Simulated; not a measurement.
# Molecular dynamics of Li5Mg2P2C2O14, charge -1

Input file:

```yaml
crystal:
  lattice:
    - [5.0675, 0.0, 0.0]
    - [0.0, 6.424889, 0.0]
    - [-0.31281, 0.0, 8.3092]
  atoms:
    - { symbol: Li, position: [1.14256067, 0.4687125, 0.00071069] }
    - { symbol: Li, position: [0.42869369, 0.15295155, 0.21107118] }
    - { symbol: Li, position: [0.42308064, 0.91844596, 0.52754698] }
    - { symbol: Li, position: [0.62087203, 0.57211533, 0.77267636] }
    - { symbol: Li, position: [0.11186054, 0.89579155, 0.93369723] }
    - { symbol: Mg, position: [0.93312828, 0.73619019, 0.30197185] }
    - { symbol: Mg, position: [0.05000183, 0.30093056, 0.67435312] }
    - { symbol: P, position: [-0.01021085, 0.26963219, 0.35457468] }
    - { symbol: P, position: [0.97312024, 0.79640824, 0.6439143] }
    - { symbol: C, position: [0.47331057, 0.66804611, 0.14072709] }
    - { symbol: C, position: [0.5388999, 0.2362319, 0.86997741] }
    - { symbol: O, position: [0.58682028, 0.62193274, 0.00790108] }
    - { symbol: O, position: [0.23842911, 0.75572725, 0.13497874] }
    - { symbol: O, position: [0.85355585, 0.06169472, 0.27738723] }
    - { symbol: O, position: [1.04324804, 0.41606985, 0.20889113] }
    - { symbol: O, position: [0.57799414, 0.62371459, 0.27388873] }
    - { symbol: O, position: [0.26166083, 0.19069754, 0.42377794] }
    - { symbol: O, position: [0.81950325, 0.38174361, 0.4944633] }
    - { symbol: O, position: [0.16145516, 0.74430985, 0.50892794] }
    - { symbol: O, position: [0.68615666, 0.78148725, 0.59942547] }
    - { symbol: O, position: [0.38989755, 0.34518286, 0.77700271] }
    - { symbol: O, position: [0.07135509, 0.99952438, 0.73218021] }
    - { symbol: O, position: [0.03017288, 0.62810282, 0.78651631] }
    - { symbol: O, position: [0.79715755, 0.27395316, 0.86843971] }
    - { symbol: O, position: [0.44929697, 0.09163777, 0.96153168] }
total_charge: -1
basis:
  ecutwfc: 420.0
kpoints:
  mp_grid: { grid: [2, 2, 1] }
hamiltonian:
  xc: pbe
  dispersion: d3bj
scf:
  occupations: { method: fermi_dirac, width: 0.05 }
  lower_state_search: "off"
md:
  timestep: 1
  n_steps: 310
  ensemble: nvt_langevin
  temperature: 650.0
  initial_velocities: maxwell_boltzmann
  seed: 849737
  friction: 0.02
```

Command:

```bash
$ dft run input.yaml --threads 1 --pin off --max-ram 3072MiB --backend cpu --events-out ev --progress --plain --runs-dir out
```

It goes on from the last frame of an earlier run, with new velocities.

Output, in part (step lines):

```
md step     0: t =     0.00 fs  T =   624.0 K  F+E_penalty+E_count = -14843.18664451 eV  E_kin = 2.016456 eV  (11 SCF iters)
md step     1: t =     1.00 fs  T =   660.5 K  F+E_penalty+E_count = -14843.22729070 eV  E_kin = 2.134420 eV  (8 SCF iters)
md step     2: t =     2.00 fs  T =   661.1 K  F+E_penalty+E_count = -14843.26596438 eV  E_kin = 2.136254 eV  (8 SCF iters)
md step     3: t =     3.00 fs  T =   670.7 K  F+E_penalty+E_count = -14843.30871624 eV  E_kin = 2.167298 eV  (8 SCF iters)
md step     4: t =     4.00 fs  T =   663.9 K  F+E_penalty+E_count = -14843.34665082 eV  E_kin = 2.145398 eV  (8 SCF iters)
md step     5: t =     5.00 fs  T =   655.8 K  F+E_penalty+E_count = -14843.39222777 eV  E_kin = 2.119314 eV  (6 SCF iters)
md step     6: t =     6.00 fs  T =   700.6 K  F+E_penalty+E_count = -14843.44634358 eV  E_kin = 2.264078 eV  (7 SCF iters)
md step     7: t =     7.00 fs  T =   688.1 K  F+E_penalty+E_count = -14843.48949959 eV  E_kin = 2.223535 eV  (6 SCF iters)
[... lines left out ...]
md step   310: t =   310.00 fs  T =   674.0 K  F+E_penalty+E_count = -14845.23368984 eV  E_kin = 2.178104 eV  (8 SCF iters)
```

The steps, from the saved trajectory:

```
time (fs)  T (K)  potential energy less start (eV)
      0.0    624                             0.000
     10.0    733                            -0.398
     20.0    673                            -0.405
     30.0    630                            -0.257
     40.0    712                            -1.054
     50.0    810                            -1.388
     60.0    732                            -1.405
     70.0    637                            -1.348
     80.0    744                            -1.922
     90.0    648                            -1.700
    100.0    774                            -2.545
    110.0    688                            -2.123
    120.0    634                            -1.665
    130.0    720                            -1.583
    140.0    851                            -1.850
    150.0    581                            -1.268
    160.0    802                            -1.536
    170.0    683                            -1.637
    180.0    834                            -2.222
    190.0    673                            -1.722
    200.0    860                            -1.884
    210.0    728                            -1.440
    220.0    768                            -1.593
    230.0    690                            -1.555
    240.0    622                            -1.440
    250.0    835                            -1.881
    260.0    785                            -1.891
    270.0    783                            -2.204
    280.0    506                            -1.518
    290.0    652                            -2.154
    300.0    697                            -2.225
    310.0    674                            -2.047
```

All steps were run. The mean temperature of the second half is 11 % above the set value. A run of 0.31 ps of so small a system gives no equilibrium averages. Limits of this set-up: coarse k mesh, charged cell in a uniform background, uncorrected.

Mean squared displacements from the first frame to the last, about the centre of mass: Li 1.01 Å², Mg 0.15 Å², P 0.16 Å², C 0.15 Å², O 0.47 Å².

Last frame:

```xyz
25
Lattice="5.0675 0.0000 0.0000 0.0000 6.4249 0.0000 -0.3128 0.0000 8.3092" Properties=species:S:1:pos:R:3
Li 5.195 3.306 -0.021
Li 2.786 1.391 1.044
Li 2.050 5.752 3.684
Li 1.670 4.586 6.498
Li -0.373 6.824 8.180
Mg 4.647 4.511 2.273
Mg -0.069 1.790 5.716
P -0.029 1.548 2.576
P 4.568 5.131 5.477
C 2.259 4.689 0.948
C 2.223 2.118 7.027
O 3.194 4.751 0.065
O 1.040 4.949 0.800
O 4.263 0.400 1.742
O 4.703 2.708 1.671
O 2.576 4.424 2.237
O 1.499 1.185 2.696
O 4.447 1.761 3.935
O 0.296 5.073 4.076
O 3.068 5.570 5.456
O 1.945 2.541 5.864
O 0.297 6.222 6.270
O -0.401 3.805 6.385
O 3.351 1.617 7.337
O 1.257 2.039 7.945
```

The run took 26 min on 1 thread of Arm Neoverse V1 (shared host), peak memory 0.61 GiB.
